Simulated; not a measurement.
**CH4TeZn: single points with varied inputs**

How do the results and run time of CH4TeZn respond when the settings are drawn wide?

Computed with an electronic-structure code, Gaussian basis. Level: the settings change from run to run.

## Step 1: The geometry

The structure was relaxed beforehand with PBE0-D4 in a triple-zeta def2 set. Te takes a core potential in def2 sets; no spin-orbit term is included.

SMILES `[CH3][Zn][TeH]`, 7 atoms, charge 0, spin multiplicity 1.

Atoms are counted from 1 here; the program's logs count them from 0.

Bond lengths: C1–Zn2 1.943 Å, C1–H4 1.092 Å, C1–H5 1.092 Å, C1–H6 1.092 Å, Zn2–Te3 2.493 Å, Te3–H7 1.660 Å. Angles: Zn2–C1–H4 110.6°, Zn2–C1–H5 110.2°, Zn2–C1–H6 110.5°, H4–C1–H5 108.4°, H4–C1–H6 108.6°, H5–C1–H6 108.4°, C1–Zn2–Te3 179.9°, Zn2–Te3–H7 88.5°.

## Step 2: B97/def2-SVP

This run has unrestricted orbitals, atoms shaken by 0.15 Å.

in.yaml reads:

```yaml
crystal:
  periodic: [false, false, false]
  atoms:
    - {symbol: C, position_ang: [-1.285838, 0.584611, 0.324044]}
    - {symbol: Zn, position_ang: [0.518037, -0.037102, -0.022594]}
    - {symbol: Te, position_ang: [2.801350, -0.418922, -0.945145]}
    - {symbol: H, position_ang: [-1.785820, 0.573239, -0.281904]}
    - {symbol: H, position_ang: [-1.581008, -0.159389, 0.685645]}
    - {symbol: H, position_ang: [-1.443644, 1.538130, 0.379774]}
    - {symbol: H, position_ang: [2.978638, -2.043602, 0.092544]}
basis:
  gaussian: {orbitals: def2-SVP}
magnetization: {spin_polarized: true, initial_magnetization: 0}
hamiltonian: {xc: {name: B97}}
output: {forces: true}
```

Run with:

```bash
dft run in.yaml --threads 4 --pin off --events-out ev --progress --plain --max-ram 10444MiB
```

The program printed, cut to the lines that bear on the results:

```text
Functional definition: B97
  name "B97"
  cite "Becke, J. Chem. Phys. 107, 8554 (1997) doi:10.1063/1.475007"
[...]
      + integral(e_c_pw_opposite_spin*poly(b97_u_opposite, cos0, cos1, cos2))
979 factors; integrals over basis functions are off by at most 1.3e-3 eV
[...]
mean field -56799.75796539 eV, -2087.3526049694 hartree, gradient 2.7e-5 eV, S^2 0.000000; 0 other end points of the search recorded, 0 dependent functions left out
[...]
reference -56799.75798977 eV, -2087.3526058654 hartree; 32, 32 occupied and 59, 59 virtual orbitals, 979 factors
Total energy: -56799.75798977 eV, -2087.3526058654 hartree
Atom 0 at    -1.285838     0.584611     0.324044 Å, force    21.920185     5.582851    12.302162 eV/Å
Atom 1 at     0.518037    -0.037102    -0.022594 Å, force     0.071361     0.573245    -0.605725 eV/Å
Atom 2 at     2.801350    -0.418922    -0.945145 Å, force     0.557084    -2.250751     1.336048 eV/Å
Atom 3 at    -1.785820     0.573239    -0.281904 Å, force   -16.610337    -1.490303   -23.497659 eV/Å
Atom 4 at    -1.581008    -0.159389     0.685645 Å, force    -5.234910   -10.869805     8.538435 eV/Å
Atom 5 at    -1.443644     1.538130     0.379774 Å, force    -0.470247     6.376556     3.243719 eV/Å
Atom 6 at     2.978638    -2.043602     0.092544 Å, force    -0.233136     2.078206    -1.316981 eV/Å
Dipole moment:    -0.360752    -0.007110     0.120463 e Å
```

Wall time 4.2 s (4 threads of Arm Neoverse V2, shared host).

Largest force 28.814 eV/Å, dipole 1.83 D, ⟨S²⟩ 0.000.

## Step 3: revPBE0/def2-TZVP

Set apart from the defaults: charge +1, multiplicity 2, D3(BJ) dispersion, high accuracy.

in.yaml reads:

```yaml
crystal:
  periodic: [false, false, false]
  atoms:
    - {symbol: C, position_ang: [-1.251233, 0.536241, 0.247449]}
    - {symbol: Zn, position_ang: [0.549122, 0.044276, -0.294622]}
    - {symbol: Te, position_ang: [2.858925, -0.582693, -0.991798]}
    - {symbol: H, position_ang: [-1.917529, 0.566170, -0.616996]}
    - {symbol: H, position_ang: [-1.642336, -0.193225, 0.960090]}
    - {symbol: H, position_ang: [-1.252936, 1.518833, 0.723614]}
    - {symbol: H, position_ang: [2.717185, -1.957702, -0.073336]}
basis:
  gaussian: {orbitals: def2-TZVP}
total_charge: 1
magnetization: {spin_polarized: true, initial_magnetization: 1}
hamiltonian: {xc: {name: revPBE0}, dispersion: d3bj}
accuracy: high
output: {forces: true}
```

Same command.

The program printed, cut to the lines that bear on the results:

```text
Functional definition: revPBE0
  name "revPBE0"
  cite "Zhang & Yang, Phys. Rev. Lett. 80, 890 (1998) doi:10.1103/PhysRevLett.80.890"
  cite "Adamo & Barone, J. Chem. Phys. 110, 6158 (1999) doi:10.1063/1.478522"
  cite "Perdew, Burke & Ernzerhof, Phys. Rev. Lett. 77, 3865 (1996) doi:10.1103/PhysRevLett.77.3865"
[...]
2855 factors; integrals over basis functions are off by at most 1.6e-8 eV
[...]
mean field -56805.65881857 eV, -2087.5694573239 hartree, gradient 9.0e-8 eV, S^2 0.754953; 2 other end points of the search recorded, 0 dependent functions left out
[...]
reference -56805.65882236 eV, -2087.5694574632 hartree; 32, 31 occupied and 121, 122 virtual orbitals, 2855 factors
Total energy: -56805.93529364 eV, -2087.5796175954 hartree
Atom 0 at    -1.251233     0.536241     0.247449 Å, force    -0.088033    -0.015254     0.057901 eV/Å
Atom 1 at     0.549122     0.044276    -0.294622 Å, force    -1.480534     0.448455     0.417069 eV/Å
Atom 2 at     2.858925    -0.582693    -0.991798 Å, force     1.238536    -0.273895    -0.412470 eV/Å
Atom 3 at    -1.917529     0.566170    -0.616996 Å, force     0.093819    -0.022274    -0.069108 eV/Å
Atom 4 at    -1.642336    -0.193225     0.960090 Å, force     0.091163    -0.046056    -0.014299 eV/Å
Atom 5 at    -1.252936     1.518833     0.723614 Å, force     0.115703     0.008592    -0.026973 eV/Å
Atom 6 at     2.717185    -1.957702    -0.073336 Å, force     0.029346    -0.099568     0.047880 eV/Å
Dipole moment:     0.166562    -0.124985    -0.000794 e Å
```

Run time: 12 s. Hardware: 4 threads of Arm Neoverse V2, shared host; peak memory 0.99 GiB.

Largest force 1.602 eV/Å, ⟨S²⟩ 0.755.

## Step 4: SPW92/def2-TZVPD

in.yaml: that of step 3 with these lines changed.

```diff
@@ -11,7 +11,4 @@
 basis:
-  gaussian: {orbitals: def2-TZVP}
-total_charge: 1
-magnetization: {spin_polarized: true, initial_magnetization: 1}
-hamiltonian: {xc: {name: revPBE0}, dispersion: d3bj}
-accuracy: high
+  gaussian: {orbitals: def2-TZVPD}
+hamiltonian: {xc: {name: SPW92}}
 output: {forces: true}
```

The command is unchanged.

The program printed, cut to the lines that bear on the results:

```text
Functional definition: SPW92
  name "SPW92"
  cite "Dirac, Proc. Camb. Phil. Soc. 26, 376 (1930) doi:10.1017/S0305004100016108"
  cite "Slater, Phys. Rev. 81, 385 (1951) doi:10.1103/PhysRev.81.385"
  cite "Perdew & Wang, Phys. Rev. B 45, 13244 (1992) doi:10.1103/PhysRevB.45.13244"
[...]
1291 factors; their error is unknown
[...]
mean field -56716.80660766 eV, -2084.3041987994 hartree, gradient 2.9e-5 eV, S^2 0.000000; 0 other end points of the search recorded, 0 dependent functions left out
[...]
reference -56716.80666330 eV, -2084.3042008441 hartree; 32, 32 occupied and 151, 151 virtual orbitals, 1291 factors
Total energy: -56716.80666330 eV, -2084.3042008441 hartree
Atom 0 at    -1.251233     0.536241     0.247449 Å, force     0.627327    -0.163739    -0.194856 eV/Å
Atom 1 at     0.549122     0.044276    -0.294622 Å, force    -0.110708     0.007063     0.048082 eV/Å
Atom 2 at     2.858925    -0.582693    -0.991798 Å, force    -0.338412     0.243899     0.007937 eV/Å
Atom 3 at    -1.917529     0.566170    -0.616996 Å, force    -0.134532    -0.007450    -0.258496 eV/Å
Atom 4 at    -1.642336    -0.193225     0.960090 Å, force    -0.056228    -0.218551     0.183743 eV/Å
Atom 5 at    -1.252936     1.518833     0.723614 Å, force     0.052552     0.260657     0.119317 eV/Å
Atom 6 at     2.717185    -1.957702    -0.073336 Å, force    -0.040000    -0.121879     0.094272 eV/Å
Dipole moment:    -0.261588     0.059825     0.086001 e Å
```

Run time: 1.1 s. Hardware: 4 threads of Arm Neoverse V2, shared host.

Largest force 0.677 eV/Å, dipole 1.35 D.

## Step 5: RPA/def2-TZVPP

Set apart from the defaults: charge +1, multiplicity 2, atoms shaken by 0.08 Å, a point charge of 2.00 e beside it, relativity set to none.

in.yaml reads:

```yaml
crystal:
  periodic: [false, false, false]
  atoms:
    - {symbol: C, position_ang: [-1.332354, 0.745353, 0.200897]}
    - {symbol: Zn, position_ang: [0.495712, 0.155305, -0.176215]}
    - {symbol: Te, position_ang: [2.854191, -0.543594, -1.106087]}
    - {symbol: H, position_ang: [-1.877802, 0.651174, -0.508828]}
    - {symbol: H, position_ang: [-1.797077, -0.333545, 0.863567]}
    - {symbol: H, position_ang: [-1.129747, 1.468995, 0.700708]}
    - {symbol: H, position_ang: [2.632831, -1.876789, -0.193510]}
basis:
  gaussian: {orbitals: def2-TZVPP, point_charges: [{charge: 2.00, position_ang: [5.502, 0.520, -0.496]}]}
total_charge: 1
magnetization: {spin_polarized: true, initial_magnetization: 1}
hamiltonian: {xc: {name: HF}, pseudopotentials: {relativity: none}}
correlation: {method: rpa}
```

The command is unchanged.

The program printed:

```text
Functional definition: HF
  name "HF"
  cite "Fock, Z. Phys. 61, 126 (1930) doi:10.1007/BF01340294"
  parent pbe
  exchange = exact_x
  correlation = 0
1406 factors; integrals over basis functions are off by at most 8.4e-4 eV
mean field evaluation 1: about -56719.3356 eV, gradient 2.7e1 eV
mean field evaluation 2: about -56719.3388 eV, gradient 2.7e1 eV
mean field evaluation 4: about -56723.8018 eV, gradient 4.7e0 eV
mean field evaluation 8: about -56724.2048 eV, gradient 3.9e-1 eV
mean field evaluation 16: about -56724.2129 eV, gradient 2.5e-5 eV
mean field -56724.21285887 eV, -2084.5763735109 hartree, gradient 2.5e-6 eV, S^2 0.764023; 2 other end points of the search recorded, 0 dependent functions left out
10 core orbitals not correlated, not the lowest: weight in the atoms' cores, before any rotation towards them, 1.000 or more for the frozen orbitals, at most 0.000 for the correlated occupied ones
reference -56724.21285887 eV, -2084.5763735109 hartree; 22, 21 occupied and 169, 170 virtual orbitals, 1406 factors
Total energy: -56764.29501532 eV, -2086.0493655920 hartree
```

Wall time 6.5 s (4 threads of Arm Neoverse V2, shared host); peak memory 0.6 GiB.

⟨S²⟩ 0.764.

## Step 6: B2PLYP/STO-3G

This run has multiplicity 3.

in.yaml reads:

```yaml
crystal:
  periodic: [false, false, false]
  atoms:
    - {symbol: C, position_ang: [-1.251233, 0.536241, 0.247449]}
    - {symbol: Zn, position_ang: [0.549122, 0.044276, -0.294622]}
    - {symbol: Te, position_ang: [2.858925, -0.582693, -0.991798]}
    - {symbol: H, position_ang: [-1.917529, 0.566170, -0.616996]}
    - {symbol: H, position_ang: [-1.642336, -0.193225, 0.960090]}
    - {symbol: H, position_ang: [-1.252936, 1.518833, 0.723614]}
    - {symbol: H, position_ang: [2.717185, -1.957702, -0.073336]}
basis:
  gaussian: {orbitals: STO-3G}
magnetization: {spin_polarized: true, initial_magnetization: 2}
hamiltonian: {xc: {name: B2PLYP}}
```

Launched as before.

The program printed, cut to the lines that bear on the results:

```text
Functional definition: B2PLYP
  name "B2PLYP"
  cite "Grimme, J. Chem. Phys. 124, 034108 (2006) doi:10.1063/1.2148954"
  cite "Becke, Phys. Rev. A 38, 3098 (1988) doi:10.1103/PhysRevA.38.3098"
  cite "Lee, Yang & Parr, Phys. Rev. B 37, 785 (1988) doi:10.1103/PhysRevB.37.785"
[...]
569 factors; integrals over basis functions are off by at most 6.3e-4 eV
[...]
mean field -227133.56585544 eV, -8347.0045885267 hartree, gradient 4.0e-9 eV, S^2 2.350688; 7 other end points of the search recorded, 0 dependent functions left out
24 core orbitals not correlated, not the lowest: weight in the atoms' cores, before any rotation towards them, 1.000 or more for the frozen orbitals, at most 0.000 for the correlated occupied ones
reference -227133.56597808 eV, -8347.0045930337 hartree; 23, 21 occupied and 7, 9 virtual orbitals, 569 factors
second order -4.22379280 eV of doubles, -0.00000000 eV of singles
Total energy: -227134.70640213 eV, -8347.0465028448 hartree
```

Wall time 11 s (4 threads of Arm Neoverse V2, shared host).

⟨S²⟩ 2.351. The spin excess of 0.35 shows a contaminated determinant.

## Step 7: PBE0/ANO-RCC-VTZP

Set apart from the defaults: unrestricted orbitals, the search for lower states set to light.

in.yaml: that of step 6 with these lines changed.

```diff
@@ -11,4 +11,6 @@
 basis:
-  gaussian: {orbitals: STO-3G}
-magnetization: {spin_polarized: true, initial_magnetization: 2}
-hamiltonian: {xc: {name: B2PLYP}}
+  gaussian: {orbitals: ANO-RCC-VTZP}
+magnetization: {spin_polarized: true, initial_magnetization: 0}
+hamiltonian: {xc: {name: PBE0}}
+scf: {lower_state_search: light}
+output: {forces: true}
```

Same command.

The program printed, cut to the lines that bear on the results:

```text
Functional definition: PBE0
  name "PBE0"
  cite "Adamo & Barone, J. Chem. Phys. 110, 6158 (1999) doi:10.1063/1.478522"
  cite "Perdew, Burke & Ernzerhof, Phys. Rev. Lett. 77, 3865 (1996) doi:10.1103/PhysRevLett.77.3865"
  parent pbe
[...]
1868 factors; their error is unknown
[...]
mean field -234823.72785936 eV, -8629.6128295918 hartree, gradient 5.2e-5 eV, S^2 0.000000; 0 other end points of the search recorded, 0 dependent functions left out
[...]
reference -234823.72790327 eV, -8629.6128312056 hartree; 46, 46 occupied and 167, 167 virtual orbitals, 1868 factors
Total energy: -234823.72790327 eV, -8629.6128312056 hartree
Relativity: scalar
Atom 0 at    -1.251233     0.536241     0.247449 Å, force     0.146186    -0.044628    -0.040655 eV/Å
Atom 1 at     0.549122     0.044276    -0.294622 Å, force    -0.043356     0.019490     0.008235 eV/Å
Atom 2 at     2.858925    -0.582693    -0.991798 Å, force    -0.150098     0.038848     0.046465 eV/Å
Atom 3 at    -1.917529     0.566170    -0.616996 Å, force     0.021519    -0.002128     0.017153 eV/Å
Atom 4 at    -1.642336    -0.193225     0.960090 Å, force     0.012194     0.016780    -0.018026 eV/Å
Atom 5 at    -1.252936     1.518833     0.723614 Å, force     0.006612    -0.023461    -0.012938 eV/Å
Atom 6 at     2.717185    -1.957702    -0.073336 Å, force     0.006944    -0.004901    -0.000234 eV/Å
Dipole moment:    -0.299372     0.074238     0.094689 e Å
```

Wall time 12 s (4 threads of Arm Neoverse V2, shared host); peak memory 1.2 GiB.

Largest force 0.162 eV/Å, dipole 1.55 D, ⟨S²⟩ 0.000.

## Step 8: B2PLYP/STO-3G

This run has unrestricted orbitals, atoms shaken by 0.08 Å, high accuracy, the search for lower states set to off.

in.yaml reads:

```yaml
crystal:
  periodic: [false, false, false]
  atoms:
    - {symbol: C, position_ang: [-1.219739, 0.666609, 0.374432]}
    - {symbol: Zn, position_ang: [0.388724, 0.164090, -0.382315]}
    - {symbol: Te, position_ang: [2.779302, -0.667788, -0.875581]}
    - {symbol: H, position_ang: [-1.822530, 0.541913, -0.615339]}
    - {symbol: H, position_ang: [-1.492135, -0.212520, 1.046207]}
    - {symbol: H, position_ang: [-1.237286, 1.474605, 0.721396]}
    - {symbol: H, position_ang: [2.963719, -1.847696, -0.024635]}
basis:
  gaussian: {orbitals: STO-3G}
magnetization: {spin_polarized: true, initial_magnetization: 0}
hamiltonian: {xc: {name: B2PLYP}}
accuracy: high
scf: {lower_state_search: off}
output: {forces: true}
```

Same command.

The program printed, cut to the lines that bear on the results:

```text
Functional definition: B2PLYP
  name "B2PLYP"
  cite "Grimme, J. Chem. Phys. 124, 034108 (2006) doi:10.1063/1.2148954"
  cite "Becke, Phys. Rev. A 38, 3098 (1988) doi:10.1103/PhysRevA.38.3098"
  cite "Lee, Yang & Parr, Phys. Rev. B 37, 785 (1988) doi:10.1103/PhysRevB.37.785"
[...]
782 factors; integrals over basis functions are off by at most 5.0e-8 eV
[...]
mean field -227131.63419813 eV, -8346.9336014300 hartree, gradient 2.1e-8 eV, S^2 1.514485; 0 other end points of the search recorded, 0 dependent functions left out
24 core orbitals not correlated, not the lowest: weight in the atoms' cores, before any rotation towards them, 1.000 or more for the frozen orbitals, at most 0.000 for the correlated occupied ones
reference -227131.63422046 eV, -8346.9336022508 hartree; 22, 22 occupied and 8, 8 virtual orbitals, 782 factors
second order -3.66817777 eV of doubles, -0.00000000 eV of singles
[...]
Total energy: -227132.62462846 eV, -8346.9699990733 hartree
Atom 0 at    -1.219739     0.666609     0.374432 Å, force     1.522012   -17.986211    -8.557234 eV/Å
Atom 1 at     0.388724     0.164090    -0.382315 Å, force     1.004423    -0.463031    -0.092552 eV/Å
Atom 2 at     2.779302    -0.667788    -0.875581 Å, force    -1.594358     4.959857    -2.733043 eV/Å
Atom 3 at    -1.822530     0.541913    -0.615339 Å, force     0.371128     0.691303     2.334167 eV/Å
Atom 4 at    -1.492135    -0.212520     1.046207 Å, force    -0.415136     2.016826    -0.548250 eV/Å
Atom 5 at    -1.237286     1.474605     0.721396 Å, force    -1.118893    14.941598     6.595054 eV/Å
Atom 6 at     2.963719    -1.847696    -0.024635 Å, force     0.230825    -4.160342     3.001858 eV/Å
Dipole moment:    -0.380312    -0.070813     0.237581 e Å
Checks for a lower state left out: starts, cluster_reference, orbital_swaps, neighbouring_geometries, increment
```

Run time: 23 s. Hardware: 4 threads of Arm Neoverse V2, shared host.

Largest force 19.976 eV/Å, dipole 2.18 D, ⟨S²⟩ 1.514. The spin excess of 1.51 shows a contaminated determinant.

## Step 9: B97M-V/def2-TZVPP

Set apart from the defaults: high accuracy.

in.yaml reads:

```yaml
crystal:
  periodic: [false, false, false]
  atoms:
    - {symbol: C, position_ang: [-1.251233, 0.536241, 0.247449]}
    - {symbol: Zn, position_ang: [0.549122, 0.044276, -0.294622]}
    - {symbol: Te, position_ang: [2.858925, -0.582693, -0.991798]}
    - {symbol: H, position_ang: [-1.917529, 0.566170, -0.616996]}
    - {symbol: H, position_ang: [-1.642336, -0.193225, 0.960090]}
    - {symbol: H, position_ang: [-1.252936, 1.518833, 0.723614]}
    - {symbol: H, position_ang: [2.717185, -1.957702, -0.073336]}
basis:
  gaussian: {orbitals: def2-TZVPP}
hamiltonian: {xc: {name: B97M-V}}
accuracy: high
```

The command is unchanged.

The program printed, cut to the lines that bear on the results:

```text
Functional definition: B97M-V
  name "B97M-V"
  cite "Mardirossian & Head-Gordon, J. Chem. Phys. 142, 074111 (2015) doi:10.1063/1.4907719"
  cite "Becke, J. Chem. Phys. 107, 8554 (1997) doi:10.1063/1.475007"
  cite "Vydrov & Van Voorhis, J. Chem. Phys. 133, 244103 (2010) doi:10.1063/1.3521275"
  # Of w^i u^j: cxij and so on, Table III.
[...]
  gx(w, u) = cx00 + cx01*u + cx02*u^2 + (cx10 + cx11*u)*w
  gss(w, u) = css00 + css02*u^2 + css10*w + (css32*w^3 + css42*w^4)*u^2
  gos(w, u) = cos00 + cos01*u + cos03*u^3 + cos10*w + cos32*w^3*u^2
[...]
      + integral(e_c_pw_mod_opposite_spin*gos(b97_w_opposite, b97_u_opposite)) + vv10(b, c)
3609 factors; integrals over basis functions are off by at most 8.7e-9 eV
[...]
mean field -56806.78726112 eV, -2087.6109268229 hartree, gradient 4.3e-8 eV, S^2 0.000000; 0 other end points of the search recorded, 0 dependent functions left out
reference -56806.78726707 eV, -2087.6109270416 hartree; 32, 32 occupied and 169, 169 virtual orbitals, 3609 factors
Total energy: -56806.78726707 eV, -2087.6109270416 hartree
```

Run time: 28 s. Hardware: 4 threads of Arm Neoverse V2, shared host; peak memory 1.2 GiB.

## Step 10: All runs side by side

| level | charge | multiplicity | geometry | functions | energy (eV) | time |
| --- | --- | --- | --- | --- | --- | --- |
| B97/def2-SVP | 0 | 1 | shaken | 91 | -56799.758 | 4.2 s |
| revPBE0/def2-TZVP | 1 | 2 | relaxed | 153 | -56805.935 | 12 s |
| SPW92/def2-TZVPD | 0 | 1 | relaxed | 183 | -56716.807 | 1.1 s |
| RPA/def2-TZVPP | 1 | 2 | shaken, point charge | 201 | -56764.295 | 6.5 s |
| B2PLYP/STO-3G | 0 | 3 | relaxed | 54 | -227134.706 | 11 s |
| PBE0/ANO-RCC-VTZP | 0 | 1 | relaxed | 213 | -234823.728 | 12 s |
| B2PLYP/STO-3G | 0 | 1 | shaken | 54 | -227132.625 | 23 s |
| B97M-V/def2-TZVPP | 0 | 1 | relaxed | 201 | -56806.787 | 28 s |

## Step 11: Results

| quantity | value |
| --- | --- |
| runs | 8 |
| quickest | SPW92/def2-TZVPD, 1.1 s |
| slowest | B97M-V/def2-TZVPP, 28 s |
| spread of total energies, same state and geometry | 178106.9 eV |
| dipole, same state and geometry | 1.35 to 1.55 D |

**Reading.** Run time spans a factor of 25, from SPW92/def2-TZVPD to B97M-V/def2-TZVPP. The jobs differ in tasks and options as well as level. The totals spread over 178107 eV; they can't be compared across methods or bases. At the PBE0-D4/def2-TZVP geometry and in the same state, runs without warnings or point charges leave forces up to 0.68 eV/Å (SPW92/def2-TZVPD), against 28.8 eV/Å where the atoms were moved.
